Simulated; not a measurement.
# GeHF: one molecule under many settings, part 2 of 2

Gaussian basis; the settings change from run to run. Earlier steps stand in the parts before.

### Step 7. CCSDT/def2-mTZVPP

Set apart from the defaults: density fitting with cc-pVTZ-jkfit, 2 DIIS vectors.

Input file in.yaml:

```yaml
crystal:
  periodic: [false, false, false]
  atoms:
    - {symbol: F, position_ang: [0.672104, 1.012635, 0.469698]}
    - {symbol: Ge, position_ang: [-0.657860, 0.195237, -0.335600]}
    - {symbol: H, position_ang: [-0.025244, -1.272673, -0.147399]}
basis:
  gaussian: {orbitals: def2-mTZVPP, fitting: {mean_field: cc-pVTZ-jkfit}}
hamiltonian: {xc: {name: HF}}
correlation: {method: ccsdt, diis_vectors: 2}
```

Run with:

```sh
$ dft run in.yaml --threads 2 --pin off --events-out ev --progress --plain --max-ram 31744MiB --backend cpu
```

What it wrote:

```text
Functional definition: HF
  name "HF"
  cite "Fock, Z. Phys. 61, 126 (1930) doi:10.1007/BF01340294"
  parent pbe
  exchange = exact_x
  correlation = 0
316 factors; integrals over basis functions are off by at most 2.6e-1 eV
mean field evaluation 1: about -59194.8914 eV, gradient 3.0e1 eV
mean field evaluation 2: about -59195.7679 eV, gradient 2.4e1 eV
mean field evaluation 4: about -59196.5038 eV, gradient 4.9e-1 eV
mean field evaluation 8: about -59194.8915 eV, gradient 3.0e1 eV
mean field -59196.50536790 eV, -2175.4314474380 hartree, gradient 1.5e-6 eV, S^2 0.000000; 0 other end points of the search recorded, 0 dependent functions left out
10 core orbitals not correlated: weight in the atoms' cores, before any rotation towards them, 1.000 or more for the frozen orbitals, at most 0.000 for the correlated occupied ones
reference -59196.50536790 eV, -2175.4314474380 hartree; 11, 11 occupied and 44, 44 virtual orbitals, 316 factors
second order -11.33496720 eV of doubles, -0.00000000 eV of singles
cycle   1  -11.06367093 eV  change    2.7e-1 eV  update   1.1e-1
cycle   2  -11.62869965 eV  change   -5.7e-1 eV  update   6.3e-2
cycle   3  -11.92981211 eV  change   -3.0e-1 eV  update   2.8e-2
cycle   4  -11.85062315 eV  change    7.9e-2 eV  update   1.1e-2
cycle   5  -11.90123886 eV  change   -5.1e-2 eV  update   8.4e-3
cycle   6  -11.90195047 eV  change   -7.1e-4 eV  update   2.8e-3
cycle   7  -11.89762243 eV  change    4.3e-3 eV  update   1.5e-3
cycle   8  -11.89748506 eV  change    1.4e-4 eV  update   8.9e-4
cycle   9  -11.89662703 eV  change    8.6e-4 eV  update   3.8e-4
cycle  10  -11.89653940 eV  change    8.8e-5 eV  update   2.9e-4
cycle  11  -11.89638251 eV  change    1.6e-4 eV  update   1.4e-4
cycle  12  -11.89634955 eV  change    3.3e-5 eV  update   9.6e-5
cycle  13  -11.89626447 eV  change    8.5e-5 eV  update   5.8e-5
cycle  14  -11.89628996 eV  change   -2.5e-5 eV  update   3.9e-5
cycle  15  -11.89626815 eV  change    2.2e-5 eV  update   2.6e-5
cycle  16  -11.89625833 eV  change    9.8e-6 eV  update   1.5e-5
cycle  17  -11.89626445 eV  change   -6.1e-6 eV  update   1.1e-5
cycle  18  -11.89625758 eV  change    6.9e-6 eV  update   7.2e-6
cycle  19  -11.89626069 eV  change   -3.1e-6 eV  update   5.7e-6
cycle  20  -11.89626189 eV  change   -1.2e-6 eV  update   3.2e-6
cycle  21  -11.89626055 eV  change    1.3e-6 eV  update   2.3e-6
Total energy: -59208.40162845 eV, -2175.8686269496 hartree
```

It took 28 s on 2 threads, shared host; peak memory 0.46 GiB.

T1 0.015.

### Step 8. PBE0/def2-SVP

Options: multiplicity 3, a point charge of 0.50 e beside it, D3(BJ) with three-body dispersion.

Input file in.yaml:

```yaml
crystal:
  periodic: [false, false, false]
  atoms:
    - {symbol: F, position_ang: [0.672104, 1.012635, 0.469698]}
    - {symbol: Ge, position_ang: [-0.657860, 0.195237, -0.335600]}
    - {symbol: H, position_ang: [-0.025244, -1.272673, -0.147399]}
basis:
  gaussian: {orbitals: def2-SVP, point_charges: [{charge: 0.50, position_ang: [4.784, -0.663, -0.880]}]}
magnetization: {spin_polarized: true, initial_magnetization: 2}
hamiltonian: {xc: {name: PBE0}, dispersion: d3bjatm}
output: {forces: true}
```

Launched as before.

What it wrote:

```text
Functional definition: PBE0
  name "PBE0"
  cite "Adamo & Barone, J. Chem. Phys. 110, 6158 (1999) doi:10.1063/1.478522"
  cite "Perdew, Burke & Ernzerhof, Phys. Rev. Lett. 77, 3865 (1996) doi:10.1103/PhysRevLett.77.3865"
  parent pbe
  parameter a = 0.25
  parameter kappa = 0.804
  parameter beta = 0.06672455060314922
  exchange = (1 - a)*pbe_x(kappa = kappa, mu = beta*pi^2/3) + a*exact_x
  correlation = pbe_c(beta = beta)
495 factors; integrals over basis functions are off by at most 1.3e-3 eV
mean field evaluation 1: about -59228.4868 eV, gradient 2.3e1 eV
mean field evaluation 2: about -59220.0532 eV, gradient 5.4e1 eV
mean field evaluation 4: about -59230.2577 eV, gradient 1.7e0 eV
mean field evaluation 8: about -59230.2894 eV, gradient 1.4e-1 eV
mean field evaluation 16: about -59230.2895 eV, gradient 2.1e-5 eV
mean field -59230.28953607 eV, -2176.6729927183 hartree, gradient 2.2e-5 eV, S^2 2.004882; 0 other end points of the search recorded, 0 dependent functions left out
the calculation of the forces begins
reference -59230.28955610 eV, -2176.6729934546 hartree; 22, 20 occupied and 29, 31 virtual orbitals, 495 factors
Total energy: -59230.31216793 eV, -2176.6738244240 hartree
Atom 0 at     0.672104     1.012635     0.469698 Å, force    -0.052237     0.494148    -0.030493 eV/Å
Atom 1 at    -0.657860     0.195237    -0.335600 Å, force     0.681382    -0.627966     0.316053 eV/Å
Atom 2 at    -0.025244    -1.272673    -0.147399 Å, force    -0.608423     0.107547    -0.301345 eV/Å
Dipole moment:    -0.394803    -0.194278    -0.194850 e Å
```

Run time: 0.7 s. Hardware: 2 threads, shared host.

Largest force 0.979 eV/Å, dipole 2.31 D, ⟨S²⟩ 2.005.

### Step 9. SVWN5/def2-TZVPD

This run has atoms shaken by 0.15 Å, a point charge of 0.50 e beside it, the search for lower states set to off.

Input file in.yaml:

```yaml
crystal:
  periodic: [false, false, false]
  atoms:
    - {symbol: F, position_ang: [0.471448, 0.964791, 0.564398]}
    - {symbol: Ge, position_ang: [-0.698052, 0.254763, -0.443547]}
    - {symbol: H, position_ang: [-0.089794, -1.391236, -0.036195]}
basis:
  gaussian: {orbitals: def2-TZVPD, point_charges: [{charge: 0.50, position_ang: [3.718, 0.320, -0.892]}]}
hamiltonian: {xc: {name: SVWN5}}
scf: {lower_state_search: off}
output: {forces: true}
```

The command is unchanged.

What it wrote:

```text
Functional definition: SVWN5
  name "SVWN5"
  cite "Dirac, Proc. Camb. Phil. Soc. 26, 376 (1930) doi:10.1017/S0305004100016108"
  cite "Slater, Phys. Rev. 81, 385 (1951) doi:10.1103/PhysRev.81.385"
  cite "Vosko, Wilk & Nusair, Can. J. Phys. 58, 1200 (1980) doi:10.1139/p80-159"
  exchange = slater_x
  correlation = vwn5_c
these checks for a lower state are left out or cut short: stability, starts, cluster_reference, orbital_swaps, neighbouring_geometries, increment
621 factors; their error is unknown
mean field evaluation 1: about -59146.6893 eV, gradient 4.5e1 eV
mean field evaluation 2: about -59111.9128 eV, gradient 1.5e2 eV
mean field evaluation 4: about -59149.3851 eV, gradient 8.7e0 eV
mean field evaluation 8: about -59149.4936 eV, gradient 1.2e-1 eV
mean field evaluation 16: about -59149.4936 eV, gradient 1.6e-5 eV
mean field -59149.49359466 eV, -2173.7037966371 hartree, gradient 1.5e-6 eV, S^2 0.000000; 0 other end points of the search recorded, 0 dependent functions left out
the calculation of the forces begins
reference -59149.49362981 eV, -2173.7037979289 hartree; 21, 21 occupied and 82, 82 virtual orbitals, 621 factors
Total energy: -59149.49362981 eV, -2173.7037979289 hartree
Atom 0 at     0.471448     0.964791     0.564398 Å, force     1.254510     0.851200     0.884941 eV/Å
Atom 1 at    -0.698052     0.254763    -0.443547 Å, force    -0.681686    -2.117092    -0.503724 eV/Å
Atom 2 at    -0.089794    -1.391236    -0.036195 Å, force    -0.547177     1.259523    -0.446878 eV/Å
Dipole moment:    -0.377979     0.000127    -0.207823 e Å
Checks for a lower state left out: stability, starts, cluster_reference, orbital_swaps, neighbouring_geometries, increment
```

It took 0.4 s on 2 threads, shared host.

Largest force 2.280 eV/Å, dipole 2.07 D.

### Step 10. CCSDT/def2-mTZVPP

This run has 1 DIIS vectors, the search for lower states set to light.

Input file in.yaml:

```yaml
crystal:
  periodic: [false, false, false]
  atoms:
    - {symbol: F, position_ang: [0.672104, 1.012635, 0.469698]}
    - {symbol: Ge, position_ang: [-0.657860, 0.195237, -0.335600]}
    - {symbol: H, position_ang: [-0.025244, -1.272673, -0.147399]}
basis:
  gaussian: {orbitals: def2-mTZVPP}
hamiltonian: {xc: {name: HF}}
correlation: {method: ccsdt, diis_vectors: 1}
scf: {lower_state_search: light}
```

Same command.

What it wrote:

```text
Functional definition: HF
  name "HF"
  cite "Fock, Z. Phys. 61, 126 (1930) doi:10.1007/BF01340294"
  parent pbe
  exchange = exact_x
  correlation = 0
981 factors; integrals over basis functions are off by at most 2.3e-7 eV
mean field evaluation 1: about -59194.8892 eV, gradient 3.0e1 eV
mean field evaluation 2: about -59194.8927 eV, gradient 3.0e1 eV
mean field evaluation 4: about -59196.4925 eV, gradient 1.5e0 eV
mean field evaluation 8: about -59196.5074 eV, gradient 2.1e-1 eV
mean field evaluation 16: about -59195.7658 eV, gradient 2.4e1 eV
mean field -59196.50759938 eV, -2175.4315294431 hartree, gradient 2.6e-6 eV, S^2 0.000000; 0 other end points of the search recorded, 0 dependent functions left out
10 core orbitals not correlated: weight in the atoms' cores, before any rotation towards them, 1.000 or more for the frozen orbitals, at most 0.000 for the correlated occupied ones
reference -59196.50759938 eV, -2175.4315294431 hartree; 11, 11 occupied and 44, 44 virtual orbitals, 981 factors
second order -11.33355483 eV of doubles, -0.00000000 eV of singles
cycle   1  -11.06117035 eV  change    2.7e-1 eV  update   1.1e-1
cycle   2  -11.62596206 eV  change   -5.6e-1 eV  update   6.3e-2
cycle   3  -11.77857689 eV  change   -1.5e-1 eV  update   2.8e-2
cycle   4  -11.84302735 eV  change   -6.4e-2 eV  update   1.3e-2
cycle   5  -11.85691772 eV  change   -1.4e-2 eV  update   1.0e-2
cycle   6  -11.87579150 eV  change   -1.9e-2 eV  update   6.4e-3
cycle   7  -11.88021864 eV  change   -4.4e-3 eV  update   3.9e-3
cycle   8  -11.88929529 eV  change   -9.1e-3 eV  update   2.2e-3
cycle   9  -11.88856694 eV  change    7.3e-4 eV  update   1.8e-3
cycle  10  -11.89103457 eV  change   -2.5e-3 eV  update   1.3e-3
cycle  11  -11.89156564 eV  change   -5.3e-4 eV  update   7.7e-4
cycle  12  -11.89275766 eV  change   -1.2e-3 eV  update   4.7e-4
cycle  13  -11.89262541 eV  change    1.3e-4 eV  update   3.8e-4
cycle  14  -11.89300298 eV  change   -3.8e-4 eV  update   2.8e-4
cycle  15  -11.89306869 eV  change   -6.6e-5 eV  update   1.6e-4
cycle  16  -11.89327187 eV  change   -2.0e-4 eV  update   9.8e-5
cycle  17  -11.89323036 eV  change    4.2e-5 eV  update   7.5e-5
cycle  18  -11.89329618 eV  change   -6.6e-5 eV  update   6.1e-5
cycle  19  -11.89330527 eV  change   -9.1e-6 eV  update   3.0e-5
cycle  20  -11.89333768 eV  change   -3.2e-5 eV  update   1.9e-5
cycle  21  -11.89332896 eV  change    8.7e-6 eV  update   1.3e-5
cycle  22  -11.89333932 eV  change   -1.0e-5 eV  update   1.2e-5
cycle  23  -11.89334042 eV  change   -1.1e-6 eV  update   4.7e-6
cycle  24  -11.89334500 eV  change   -4.6e-6 eV  update   3.0e-6
cycle  25  -11.89334341 eV  change    1.6e-6 eV  update   1.9e-6
Total energy: -59208.40094279 eV, -2175.8686017518 hartree
```

Wall time 34 s (2 threads, shared host); peak memory 0.46 GiB.

T1 0.015.

### Step 11. All runs side by side

```csv
level,charge,multiplicity,geometry,functions,energy (eV),time
B3LYP5/cc-pVTZ-DK,-1,2,relaxed,87,-59846.049,3.6 s
B97M-V/STO-3G,0,1,relaxed,24,-58553.398,1.2 s
SPW92/def2-TZVP,0,1,relaxed,85,-59149.117,0.4 s
B3LYP5/aug-cc-pVTZ,0,1,relaxed,128,-59250.535,1.5 s
LC-wPBE/cc-pVDZ,-1,2,shaken,46,-59241.747,0.55 s
CCSDT/def2-mTZVPP,0,1,relaxed,65,-59208.402,28 s
PBE0/def2-SVP,0,3,"relaxed, point charge",51,-59230.312,0.7 s
SVWN5/def2-TZVPD,0,1,"shaken, point charge",103,-59149.494,0.4 s
CCSDT/def2-mTZVPP,0,1,relaxed,65,-59208.401,34 s
```

### Step 12. Outcome

What follows sums up all 2 parts.

| quantity | value |
| --- | --- |
| runs | 9 |
| quickest | SPW92/def2-TZVP, 0.4 s |
| slowest | CCSDT/def2-mTZVPP, 34 s |
| spread of total energies, same state and geometry | 697.1 eV |
| dipole, same state and geometry | 0.21 to 1.94 D |

CCSDT/def2-mTZVPP took 85 times as long as SPW92/def2-TZVP. The jobs differ in tasks and options as well as level. Total energies at one charge and spin differ by 697 eV between levels, so only differences within one level mean anything. At the PBE0-D4/def2-TZVP geometry and in the same state, runs without warnings or point charges leave forces up to 3.03 eV/Å (B97M-V/STO-3G).
